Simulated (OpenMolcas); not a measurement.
# Fe³⁺ among point charges: CASSCF and CASPT2 levels and susceptibility, part 2 of 2

How does a field of 3 point charges split the states of Fe³⁺, and what χT follows?

OpenMolcas 26.06; ANO-RCC-VDZP, DKH2, active space 5 electrons in 5 orbitals (3d), orbitals: per spin and parity. Surroundings: 3 point charges of -2 e arranged as a planar triangle (D3h), 1.94 Å from the ion. Earlier steps stand in the parts before.

**7. CASPT2: IPEA 0.25, imaginary shift 0.1 (closed shells correlated: 3s 3p)**

Contents of a.inp:

```
>>> COPY JOB001 $Project.JobIph
&CASPT2
Multistate=1 1
Frozen=5
IPEA=0.25
Imaginary=0.1
MaxIter=60
WThr=0.0 0.3 0.05
PrWF=0.5
NoMix
>>> COPY JOB002 $Project.JobIph
&CASPT2
Multistate=24 1 2 3 4 5 6 7 8 9 10 11 12 13 14 15 16 17 18 19 20 21 22
23 24
NoMult
Frozen=5
IPEA=0.25
Imaginary=0.1
MaxIter=60
WThr=0.0 0.3 0.05
PrWF=0.5
NoMix
>>> COPY JOB003 $Project.JobIph
&CASPT2
Multistate=75 1 2 3 4 5 6 7 8 9 10 11 12 13 14 15 16 17 18 19 20 21 22
23 24 25 26 27 28 29 30 31 32 33 34 35 36 37 38 39 40 41 42 43 44 45 46
47 48 49 50 51 52 53 54 55 56 57 58 59 60 61 62 63 64 65 66 67 68 69 70
71 72 73 74 75
NoMult
Frozen=5
IPEA=0.25
Imaginary=0.1
MaxIter=60
WThr=0.0 0.3 0.05
PrWF=0.5
NoMix
```

What it wrote:

```text
Orbital specifications:
      -----------------------

      Symmetry species                           1
                                                 a
      Frozen orbitals                            5
      Inactive orbitals                          4
      Active orbitals                            5
      Secondary orbitals                        20
      Deleted orbitals                           0
      Number of basis functions                 34
Type of calculation                        SS-CASPT2
      Fock operator                              state-specific
      IPEA shift                                 0.25
      Real shift                                 0.00
      Imaginary shift                            0.10
      The input orbitals will be transformed to quasi-canonical
Reference energy:       -1274.3954380982
      E2 (Non-variational):      -0.2637790408
      Shift correction:          -0.0000771428
      E2 (Variational):          -0.2638561836
      Total energy:           -1274.6592942818
      Residual norm:              0.0000001051
      Reference weight:           0.96100
      Contributions to the CASPT2 correlation energy
      Active & Virtual Only:         -0.0520935398
      One Inactive Excited:          -0.1358073107
      Two Inactive Excited:          -0.0758781903
::    CASPT2 Root  1     Total energy:  -1274.65929428
Orbital specifications:
      -----------------------

      Symmetry species                           1
                                                 a
      Frozen orbitals                            5
      Inactive orbitals                          4
      Active orbitals                            5
      Secondary orbitals                        20
      Deleted orbitals                           0
      Number of basis functions                 34
Type of calculation                        SS-CASPT2
      Fock operator                              state-specific
      IPEA shift                                 0.25
      Real shift                                 0.00
      Imaginary shift                            0.10
      The input orbitals will be transformed to quasi-canonical
Reference energy:       -1274.2347289084
      E2 (Non-variational):      -0.2768666658
      Shift correction:          -0.0000937449
      E2 (Variational):          -0.2769604106
      Total energy:           -1274.5116893190
      Residual norm:              0.0000004262
      Reference weight:           0.95762
      Contributions to the CASPT2 correlation energy
      Active & Virtual Only:         -0.0568770053
      One Inactive Excited:          -0.1442851499
      Two Inactive Excited:          -0.0757045106
Reference energy:       -1274.2346783493
      E2 (Non-variational):      -0.2769045536
      Shift correction:          -0.0000944809
      E2 (Variational):          -0.2769990345
      Total energy:           -1274.5116773838
      Residual norm:              0.0000004266
      Reference weight:           0.95757
      Contributions to the CASPT2 correlation energy
      Active & Virtual Only:         -0.0569174226
      One Inactive Excited:          -0.1442805880
      Two Inactive Excited:          -0.0757065430
::    CASPT2 Root  1     Total energy:  -1274.51168932
::    CASPT2 Root  2     Total energy:  -1274.51167738
::    CASPT2 Root  3     Total energy:  -1274.51190339
::    CASPT2 Root  4     Total energy:  -1274.51193054
::    CASPT2 Root  5     Total energy:  -1274.50719813
::    CASPT2 Root  6     Total energy:  -1274.50719804
::    CASPT2 Root  7     Total energy:  -1274.50359385
::    CASPT2 Root  8     Total energy:  -1274.49945852
::    CASPT2 Root  9     Total energy:  -1274.49944658
::    CASPT2 Root 10     Total energy:  -1274.50245750
::    CASPT2 Root 11     Total energy:  -1274.50245773
::    CASPT2 Root 12     Total energy:  -1274.48558770
::    CASPT2 Root 13     Total energy:  -1274.48257930
::    CASPT2 Root 14     Total energy:  -1274.48252251
::    CASPT2 Root 15     Total energy:  -1274.46703520
::    CASPT2 Root 16     Total energy:  -1274.45815651
::    CASPT2 Root 17     Total energy:  -1274.45815593
::    CASPT2 Root 18     Total energy:  -1274.40302297
::    CASPT2 Root 19     Total energy:  -1274.39088518
::    CASPT2 Root 20     Total energy:  -1274.39088515
::    CASPT2 Root 21     Total energy:  -1274.38772087
::    CASPT2 Root 22     Total energy:  -1274.38765236
::    CASPT2 Root 23     Total energy:  -1274.37775051
::    CASPT2 Root 24     Total energy:  -1274.37762460
Orbital specifications:
      -----------------------

      Symmetry species                           1
                                                 a
      Frozen orbitals                            5
      Inactive orbitals                          4
      Active orbitals                            5
      Secondary orbitals                        20
      Deleted orbitals                           0
      Number of basis functions                 34
Type of calculation                        SS-CASPT2
      Fock operator                              state-specific
      IPEA shift                                 0.25
      Real shift                                 0.00
      Imaginary shift                            0.10
      The input orbitals will be transformed to quasi-canonical
Reference energy:       -1274.1598243454
      E2 (Non-variational):      -0.2764281395
      Shift correction:          -0.0000954786
      E2 (Variational):          -0.2765236181
      Total energy:           -1274.4363479635
      Residual norm:              0.0000002189
      Reference weight:           0.95752
      Contributions to the CASPT2 correlation energy
      Active & Virtual Only:         -0.0542938715
      One Inactive Excited:          -0.1535471933
      Two Inactive Excited:          -0.0685870747
Reference energy:       -1274.1597511649
      E2 (Non-variational):      -0.2767801145
      Shift correction:          -0.0000974628
      E2 (Variational):          -0.2768775773
      Total energy:           -1274.4366287422
      Residual norm:              0.0000002326
      Reference weight:           0.95729
      Contributions to the CASPT2 correlation energy
      Active & Virtual Only:         -0.0544635731
      One Inactive Excited:          -0.1536090533
      Two Inactive Excited:          -0.0687074881
::    CASPT2 Root  1     Total energy:  -1274.43634796
::    CASPT2 Root  2     Total energy:  -1274.43662874
::    CASPT2 Root  3     Total energy:  -1274.43663702
::    CASPT2 Root  4     Total energy:  -1274.43549948
::    CASPT2 Root  5     Total energy:  -1274.43559664
::    CASPT2 Root  6     Total energy:  -1274.43548142
::    CASPT2 Root  7     Total energy:  -1274.43546669
::    CASPT2 Root  8     Total energy:  -1274.43493227
::    CASPT2 Root  9     Total energy:  -1274.43493272
::    CASPT2 Root 10     Total energy:  -1274.43108269
::    CASPT2 Root 11     Total energy:  -1274.43108269
::    CASPT2 Root 12     Total energy:  -1274.43039462
::    CASPT2 Root 13     Total energy:  -1274.43039498
::    CASPT2 Root 14     Total energy:  -1274.42566491
::    CASPT2 Root 15     Total energy:  -1274.42564972
::    CASPT2 Root 16     Total energy:  -1274.42170620
::    CASPT2 Root 17     Total energy:  -1274.42166298
::    CASPT2 Root 18     Total energy:  -1274.42049884
::    CASPT2 Root 19     Total energy:  -1274.42049815
::    CASPT2 Root 20     Total energy:  -1274.41672918
::    CASPT2 Root 21     Total energy:  -1274.42235098
::    CASPT2 Root 22     Total energy:  -1274.41514252
::    CASPT2 Root 23     Total energy:  -1274.41514285
::    CASPT2 Root 24     Total energy:  -1274.40794817
::    CASPT2 Root 25     Total energy:  -1274.40793188
::    CASPT2 Root 26     Total energy:  -1274.40761474
::    CASPT2 Root 27     Total energy:  -1274.40756202
::    CASPT2 Root 28     Total energy:  -1274.40425154
::    CASPT2 Root 29     Total energy:  -1274.40423605
::    CASPT2 Root 30     Total energy:  -1274.40123555
```

Time for this run: 7.3 s (1 thread of Arm Neoverse V2, shared host).

SS-CASPT2: lowest energy less the reference's lowest, -0.2639 hartree; reference weights 0.950 to 0.961.

States without spin-orbit coupling:

| state | degeneracy | E (cm-1) | free-ion L (%) |
| --- | --- | --- | --- |
| 6A1 | 1 | 0 | S (100) |
| 4E | 2 | 32346 | G (90) |
| 4A2 | 1 | 32396 | G (93) |
| 4A1 | 1 | 32398 | G (93) |
| 4E | 2 | 33381 | G (92) |
| 4A1 | 1 | 34172 | G (100) |
| 4E | 2 | 34422 | P (60) |
| 4E | 2 | 35081 | G (100) |
| 4A2 | 1 | 38124 | P (100) |
| 4E | 2 | 38791 | D (86) |
| 4A1 | 1 | 42196 | D (100) |
| 4E | 2 | 44145 | D (56) |
| 2E | 2 | 48869 | I (96) |
| 2A1 | 1 | 48931 | I (97) |
| 2E | 2 | 49107 | I (95) |
| 2A1 | 1 | 49121 | I (93) |
| 2A2 | 1 | 49124 | I (93) |
| 2E | 2 | 49242 | I (92) |
| 2E | 2 | 50087 | I (98) |
| doublet | 2 | 50238 | I (100) |
| 2E | 2 | 51277 | D (62) |
| 2A1 | 1 | 52003 | D (99) |
| 2A1 | 1 | 52145 | F (80) |
| 2A2 | 1 | 52154 | F (79) |

With spin-orbit coupling:

```csv
E (cm-1),Degeneracy,Label,2S+1,g
0,2,E1/2,6,2.00 6.01 6.01
0,2,E3/2,6,0.00 0.00 6.01
1,2,E1/2,6,0.00 0.00 10.01
32110,2,E1/2,4,0.01 0.01 1.99
32170,2,E3/2,4,0.00 0.00 0.94
32270,2,E1/2,4,0.12 0.12 4.69
32330,2,E3/2,4,0.00 0.00 1.06
32390,2,E1/2,4,0.13 0.13 8.44
32480,2,E1/2,4,0.02 0.02 5.31
32530,2,E3/2,4,0.00 0.00 11.99
32600,2,E1/2,4,0.01 0.01 9.56
33170,2,E1/2,4,0.39 0.39 3.99
33320,2,E1/2,4,0.02 0.81 0.81
33430,2,E3/2,4,0.00 0.00 4.00
33520,2,E1/2,4,0.00 0.00 8.00
33980,2,E1/2,4,0.66 0.66 3.96
34170,2,E1/2,4,1.90 4.75 4.75
34180,2,E3/2,4,0.00 0.00 6.00
34220,2,E1/2,4,0.11 0.11 0.11
34510,2,E3/2,4,0.00 0.00 3.96
34870,2,E1/2,4,0.00 0.00 7.96
35060,2,E1/2,4,0.01 0.01 1.99
35090,2,E1/2,4,0.00 0.00 13.99
35090,2,E1/2,4,0.01 0.01 5.99
```

Powder χT (cm³ K/mol): 4.37 at 2 K, 4.38 at 5 K, 4.38 at 10 K, 4.39 at 20 K, 4.39 at 50 K, 4.39 at 100 K, 4.39 at 150 K, 4.39 at 200 K, 4.39 at 250 K, 4.39 at 300 K.

**8. The methods side by side**

A. CASSCF
B. SS-CASPT2, IPEA 0.25, imaginary shift 0.1 (closed shells correlated: 3s 3p)

| method | ground state | first gap with spin-orbit (cm-1) | χT at 300 K |
| --- | --- | --- | --- |
| A | 6A1 | 0.2 | 4.39 |
| B | 6A1 | 0.3 | 4.39 |

**9. Outcome**

The summary covers parts 1 to 2.

| quantity | value |
| --- | --- |
| method | SS-CASPT2, IPEA 0.25, imaginary shift 0.1 (closed shells correlated: 3s 3p) |
| spin-free ground state | 6A1, 1-fold in its orbital part |
| lowest level | 2-fold E1/2, g = 2.00, 6.01, 6.01 |
| next level | 0.3 cm⁻¹ |
| χT at 300 K | 4.39 cm³ K/mol |
| effective moment at 300 K | 5.92 μB |

Cost by method:

```
                                              method  time of its own steps  time with the reference
                                           A. CASSCF                   23 s                     23 s
B. SS-CASPT2, IPEA 0.25, imaginary shift 0.1, +3s 3p                  7.3 s                     30 s
```

Times are of one thread on a shared host.

In words: The spin-free ground state (6A1) comes to 100 % from free-ion S terms and keeps the highest spin of the shell. χT at 300 K is 4.39, against 4.39 cm³ K/mol for the spin alone, as a half-filled shell (L = 0) has no orbital moment. An active space of the d shell alone favours high spin; real ions in strong fields can be low spin. CASPT2 does not keep the components of a term degenerate, and the means are used. The field of point charges can differ much from that of real complexes. With metal d orbitals alone active, the gaps between spin states are rough; where two lie within a few thousand cm-1, their order is open. This is an electrostatic model: the charges have no orbitals.
